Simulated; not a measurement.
# SrTl: stress in a strained cell

SrTl is deformed so: z strained by -1.5 % at fixed volume. What stress and forces result, by LAPW, PAW and all-electron datasets made for the crystal?

Method: DFT PBEsol, scalar-relativistic.

## 1. The system as given

The structure is cubic, space group Pm-3m (No. 221). The conventional cell has a = 4.063 Å, b = 4.063 Å, c = 4.063 Å, α = 90.00°, β = 90.00°, γ = 90.00°. Sr (site symmetry m-3m) is surrounded by 8 Tl at 3.52 Å. Tl (site symmetry m-3m) has 8 Sr at 3.52 Å as nearest neighbours.

As a file:

```cif
data_structure
_symmetry_space_group_name_H-M 'Pm-3m'
_symmetry_Int_Tables_number 221
_cell_length_a 4.0629
_cell_length_b 4.0629
_cell_length_c 4.0629
_cell_angle_alpha 90.000
_cell_angle_beta 90.000
_cell_angle_gamma 90.000
_cell_volume 67.06
loop_
_atom_site_label
_atom_site_type_symbol
_atom_site_symmetry_multiplicity
_atom_site_Wyckoff_symbol
_atom_site_fract_x
_atom_site_fract_y
_atom_site_fract_z
_atom_site_occupancy
Sr1 Sr 1 a 0.00000 0.00000 0.00000 1
Tl1 Tl 1 b 0.50000 0.50000 0.50000 1
```

The file gives the conventional cell by its symmetry; the runs use the cell typed in the input.

Atoms are numbered in the order of the input: Sr1, Tl2.

## 2. After the deformation

Space group Pm-3m before, P4/mmm after.

## 3. LAPW, all electrons

input.yaml

```yaml
crystal:
  lattice:
    - [4.0936715326, 0.0, 0.0]
    - [0.0, 4.0936715326, 0.0]
    - [0.0, 0.0, 4.0019101952]
  atoms:
    - { symbol: Sr, position: [0.0, 0.0, 0.0] }
    - { symbol: Tl, position: [0.5, 0.5, 0.5] }
kpoints:
  mp_grid: { grid: [10, 10, 10] }
scf:
  occupations: { method: fermi_dirac, width: 0.05 }
hamiltonian:
  xc: pbesol
  pseudopotentials: { kind: all_electron, lapw: { basis_error: 0.00025 } }
output:
  forces: true
  stress: true
  eigenvalues: true
```

Command:

```bash
$ dft run input.yaml --threads 1 --pin off --max-ram 2048MiB --backend cpu --events-out ev --progress --plain --runs-dir out
```

Standard output (excerpt; [...] marks lines left out):

```text
LAPW: plane waves up to 6.415 Å⁻¹, error target 2.5e-4 eV per atom; small_component_spin mean_spin; Sr in spheres of 1.661 Å, 26 of its electrons in bands, Dirac shells []; Tl in spheres of 1.858 Å, 35 of its electrons in bands, Dirac shells []
[...]
Pseudopotentials: kind: all_electron
Pseudopotential: Sr, LAPW, valence charge 26, Koelling and Harmon's equation, gaussian nucleus
Pseudopotential: Tl, LAPW, valence charge 35, Koelling and Harmon's equation, gaussian nucleus
Functional definition: PBEsol
[...]
Crystal: 2 atoms, lattice volume = 67.065 Å³
Basis set: ecut = 156.80477451917773 eV, 297 PW (Γ), exchange–correlation at level 2
Bands: 37, of which v1, the nominal top of the filled ones, is band 31 counted from 1 (30 counted from 0)
Symmetry: 16 space group operations
Space group: P4/mmm (ITA 123), of the structure as read, at distance tolerance 4.1e-5 Å
k-points: 126 of 1000
[...]
SCF iter   1: F=—  HF=-637095.910492 eV  |F-HF|=—  |Δ(HF+E_count)|=         —  Δρ=5.35e-3  dr2=3.38e-2  ethr=5.54e-5  ⟨swp⟩=3.2  Hψ=29025  notcnv=0
[...]
the basis was enlarged: its passes take 53.1 KiB over the memory plan, 1 of 1 planned eigensolver slots
[...]
SCF iter   9: F=-637095.844812 eV  HF=-637095.844812 eV  |F-HF|=2.74e-8  |Δ(HF+E_count)|=   9.28e-7  Δρ=1.11e-5  dr2=5.40e-8  ethr=2.74e-10  ⟨swp⟩=3.0  Hψ=14420  notcnv=0
[...]
SCF converged after 9 iterations
Free energy (F): -637095.844812 eV
[...]
E sigma→0 (E₀):  -637095.842140 eV
Entropy (-TS):   -0.005343 eV (-2.671 meV/atom)
Fermi energy:    11.605098 eV
[...]
--- Forces (eV/Å), atoms counted from 1 ---
  atom   1  Sr     0.00000000     0.00000000     0.00000000
  atom   2  Tl     0.00000000     0.00000000     0.00000000
[...]
--- Stress (GPa, compression-positive) ---
       -1.091511       0.000000       0.000000
        0.000000      -1.091511       0.000000
        0.000000       0.000000      -0.387088
  P = ⅓ Tr σ = -0.8567 GPa (-8.567 kbar)
--- Band table (eV; the first three rows and the last of 126) ---
[...]
```

It took 46 s on 1 thread of Arm Neoverse V1, shared host; peak memory 0.59 GiB.

Result: pressure -0.86 GPa; no gap.

## 4. PAW with frozen cores

input.yaml: that of step 3 with these lines changed.

```diff
@@ -14,3 +14,3 @@
   xc: pbesol
-  pseudopotentials: { kind: all_electron, lapw: { basis_error: 0.00025 } }
+  pseudopotentials: { kind: paw }
 output:
@@ -19 +19,6 @@
   eigenvalues: true
+  efg: { contact_densities: true }
+  write_density: true
+  write_potential: true
+  elf: true
+  volumetric_format: npy
```

Command:

```bash
$ dft run input.yaml --threads 1 --pin off --max-ram 2048MiB --backend cpu --events-out ev --progress --plain --runs-dir out
```

Standard output (excerpt; [...] marks lines left out):

```text
Sr, Tl: output.efg is read without spin–orbit coupling, which moves field gradients at and beside such atoms by some per cent and up to a factor of two; PAW files take it under magnetization.noncollinear and magnetization.spin_orbit
[...]
Pseudopotentials: kind: paw
Pseudopotential: Sr, paw, valence charge 10, recommended cutoff 420 eV (normal)
Pseudopotential: Tl, paw, valence charge 13, recommended cutoff 420 eV (normal)
[... 1 set-up line as earlier in the session ...]
[...]
Crystal: 2 atoms, lattice volume = 67.065 Å³
Basis set: ecut = 420 eV, 1341 PW (Γ), exchange–correlation on 60×60×54 points (8 copies of the dense FFT grid, shifted against one another)
Bands: 16, of which v1, the nominal top of the filled ones, is band 12 counted from 1 (11 counted from 0)
[... 2 set-up lines as earlier in the session ...]
[...]
--- Forces (eV/Å), atoms counted from 1 ---
  atom   1  Sr    -0.00000000    -0.00000000     0.00000000
  atom   2  Tl     0.00000000     0.00000000     0.00000000
[...]
--- Stress (GPa, compression-positive) ---
       -1.090860       0.000000       0.000000
        0.000000      -1.090860       0.000000
        0.000000       0.000000      -0.385911
  P = ⅓ Tr σ = -0.8559 GPa (-8.559 kbar)
--- PAW observables at the nuclei: V_zz in 10²¹ V/m², potentials from the cell's mean, atoms counted from 1 ---
  atom   1  Sr V_zz =    +0.195346   η = 0.0000   by run symmetry: allowed
            electrostatic potential = -5510.138449 V   contact ρ = 400393.154089 e/Å³
  atom   2  Tl V_zz =    -0.017230   η = 0.0000   by run symmetry: allowed
            electrostatic potential = -17131.714443 V   contact ρ = 15264419.495301 e/Å³
--- Band table (eV; the first three rows and the last of 126) ---
  k-point 0: bands = ["-27.0910", "-9.0646", "-9.0646", "-9.0507", "-2.7664", "-2.7590", "-2.6592", "-2.6471", "-2.6471", "0.8257", "9.8704", "9.8881", "11.3316", "11.3316", "11.6929", "12.8306"]
[...]
```

It took 12 s on 1 thread of Arm Neoverse V1, shared host; peak memory 0.44 GiB.

Read from it: pressure -0.86 GPa; no gap; Vzz Sr1 0.20 (η = 0.00), Tl2 -0.02 (η = 0.00) (10²¹ V/m²).

Density in a lattice plane of the grid's cell (edges 4.09 and 4.00 Å, at 0.000 of the third edge), which holds Sr.

Values in e/Å³, 12 rows by 12 columns:
```
2.43 2.62 1.54 0.41 0.09 0.05 0.04 0.05 0.09 0.41 1.54 2.62
2.01 1.59 0.74 0.21 0.07 0.05 0.05 0.05 0.07 0.21 0.74 1.59
0.59 0.45 0.22 0.10 0.06 0.06 0.06 0.06 0.06 0.10 0.22 0.45
0.11 0.10 0.08 0.06 0.06 0.07 0.07 0.07 0.06 0.06 0.08 0.10
0.05 0.05 0.05 0.06 0.07 0.07 0.08 0.07 0.07 0.06 0.05 0.05
0.04 0.04 0.05 0.06 0.07 0.08 0.08 0.08 0.07 0.06 0.05 0.04
0.05 0.05 0.05 0.06 0.07 0.07 0.08 0.07 0.07 0.06 0.05 0.05
0.11 0.10 0.08 0.06 0.06 0.07 0.07 0.07 0.06 0.06 0.08 0.10
0.59 0.45 0.22 0.10 0.06 0.06 0.06 0.06 0.06 0.10 0.22 0.45
2.01 1.59 0.74 0.21 0.07 0.05 0.05 0.05 0.07 0.21 0.74 1.59
2.43 2.62 1.54 0.41 0.09 0.05 0.04 0.05 0.09 0.41 1.54 2.62
1.08 2.45 1.93 0.53 0.10 0.05 0.04 0.05 0.10 0.53 1.93 2.45
```
Columns run along the first of these edges and rows up along the second, over one cell in 12 and 12 even steps from the bottom left corner. Atoms in the plane (fractional): Sr at (0.00, 0.00).

ELF in the same plane.

Ten even steps from ' ' (0.00) to '@' (0.86):
```
..::**@@@@@@##--        ..        --##@@@@@@**::
**##@@@@@@%%**::      ......      ::**%%@@@@@@##
@@@@@@@@@@##==..    ..........    ..==##@@@@@@@@
@@@@@@%%##==::    ....::::::....    ::==##%%@@@@
%%##**++--....  ....::::--::::....  ....--++**##
----::....    ....::----------::....    ....::--
..          ....::--------------::....          
        ....::::------------------::::....      
      ....::::----------------------::::....    
    ....::::--------------------------::::....  
      ....::::----------------------::::....    
        ....::::------------------::::....      
..          ....::--------------::....          
----::....    ....::----------::....    ....::--
%%##**++--....  ....::::--::::....  ....--++**##
@@@@@@%%##==::    ....::::::....    ::==##%%@@@@
@@@@@@@@@@##==..    ..........    ..==##@@@@@@@@
**##@@@@@@%%**::      ......      ::**%%@@@@@@##
..::**@@@@@@##--        ..        --##@@@@@@**::
    ==%%@@@@##--..              ..--##@@@@%%==  
```
Columns run along the first of these edges and rows up along the second, over one cell in 24 and 20 even steps from the bottom left corner. Atoms in the plane (fractional): Sr at (0.00, 0.00).

Both are smooth fields of the valence electrons: close to the nuclei they are not physical.

## 5. All-electron PAW on datasets made for the crystal

input.yaml: that of step 4 with these lines changed.

```diff
@@ -14,3 +14,3 @@
   xc: pbesol
-  pseudopotentials: { kind: paw }
+  pseudopotentials: { kind: all_electron, datasets: crystal }
 output:
@@ -20,5 +20 @@
   efg: { contact_densities: true }
-  write_density: true
-  write_potential: true
-  elf: true
-  volumetric_format: npy
```

Command:

```bash
$ dft run input.yaml --threads 1 --pin off --max-ram 2048MiB --backend cpu --events-out ev --progress --plain --runs-dir out
```

Standard output (excerpt; [...] marks lines left out):

```text
[...]
band count auto-derived: 18 (N_el = 23.0; filled up to band 12; 16 by the electrons, moments and atoms)
Sr, Tl: output.efg is read without spin–orbit coupling, which moves field gradients at and beside such atoms by some per cent and up to a factor of two; PAW files take it under magnetization.noncollinear and magnetization.spin_orbit
[...]
[... 1 set-up line as earlier in the session ...]
Pseudopotential: Sr, paw, valence charge 10, recommended cutoff 240 eV (normal), Koelling and Harmon's equation, gaussian nucleus
Pseudopotential: Tl, paw, valence charge 13, recommended cutoff 240 eV (normal), Koelling and Harmon's equation, gaussian nucleus
[... 1 set-up line as earlier in the session ...]
[...]
Crystal: 2 atoms, lattice volume = 67.065 Å³
Basis set: ecut = 240 eV, 563 PW (Γ), exchange–correlation on 48×48×48 points (8 copies of the dense FFT grid, shifted against one another)
[...]
--- Forces (eV/Å), atoms counted from 1 ---
  atom   1  Sr    -0.00000000     0.00000000     0.00000000
  atom   2  Tl     0.00000000     0.00000000     0.00000000
[...]
--- Stress (GPa, compression-positive) ---
       -1.091118       0.000000       0.000000
        0.000000      -1.091118       0.000000
        0.000000       0.000000      -0.386791
  P = ⅓ Tr σ = -0.8563 GPa (-8.563 kbar)
--- PAW observables at the nuclei: V_zz in 10²¹ V/m², potentials from the cell's mean, atoms counted from 1 ---
  atom   1  Sr V_zz =    +0.190303   η = 0.0000   by run symmetry: allowed
            electrostatic potential = -5508.243878 V   contact ρ = 400459.451870 e/Å³
  atom   2  Tl V_zz =    -0.044167   η = 0.0000   by run symmetry: allowed
            electrostatic potential = -17128.803449 V   contact ρ = 15254202.500309 e/Å³
--- Band table (eV; the first three rows and the last of 126) ---
  k-point 0: bands = ["-24.1255", "-6.0993", "-6.0993", "-6.0855", "0.2042", "0.2120", "0.3124", "0.3242", "0.3242", "3.7907", "12.8355", "12.8531", "14.2952", "14.2952", "14.6564", "15.7970"]
[...]
```

Wall time 18 s (1 thread of Arm Neoverse V1, shared host); peak memory 0.61 GiB.

This run gives: pressure -0.86 GPa; no gap; Vzz Sr1 0.19 (η = 0.00), Tl2 -0.04 (η = 0.00) (10²¹ V/m²).

## 6. Stress and forces compared

Stress (GPa, compression positive):

| method | xx | yy | zz | yz | xz | xy |
| --- | --- | --- | --- | --- | --- | --- |
| LAPW | -1.09 | -1.09 | -0.39 | 0.00 | 0.00 | 0.00 |
| PAW | -1.09 | -1.09 | -0.39 | 0.00 | 0.00 | 0.00 |
| crystal datasets | -1.09 | -1.09 | -0.39 | 0.00 | 0.00 | 0.00 |

| method | pressure (GPa) | Vzz Sr1 (10²¹ V/m²) | Vzz Tl2 (10²¹ V/m²) | SCF cycles, all passes | time |
| --- | --- | --- | --- | --- | --- |
| LAPW | -0.86 | – | – | 9 | 46 s |
| PAW | -0.86 | 0.20 | -0.02 | 6 | 12 s |
| crystal datasets | -0.86 | 0.19 | -0.04 | 8 | 18 s |

## 7. What came out

```
                                 quantity                                              value
                                 pressure  LAPW -0.86, PAW -0.86, crystal datasets -0.86 GPa
largest shear or deviatoric stress (LAPW)                                           0.47 GPa
```

In words: The largest part of the stress beyond the pressure is 0.47 GPa in size, in the zz component; the atoms are carried along and not relaxed. No run of the undeformed cell stands beside it, so the pressure holds what the given cell had before the change. PAW: stress within 0.01 GPa of LAPW. Crystal datasets: stress within 0.01 GPa of LAPW. Spin-orbit coupling is left out, though the cell holds Tl; in elements this heavy it can shift bands and gaps by tenths of an eV.
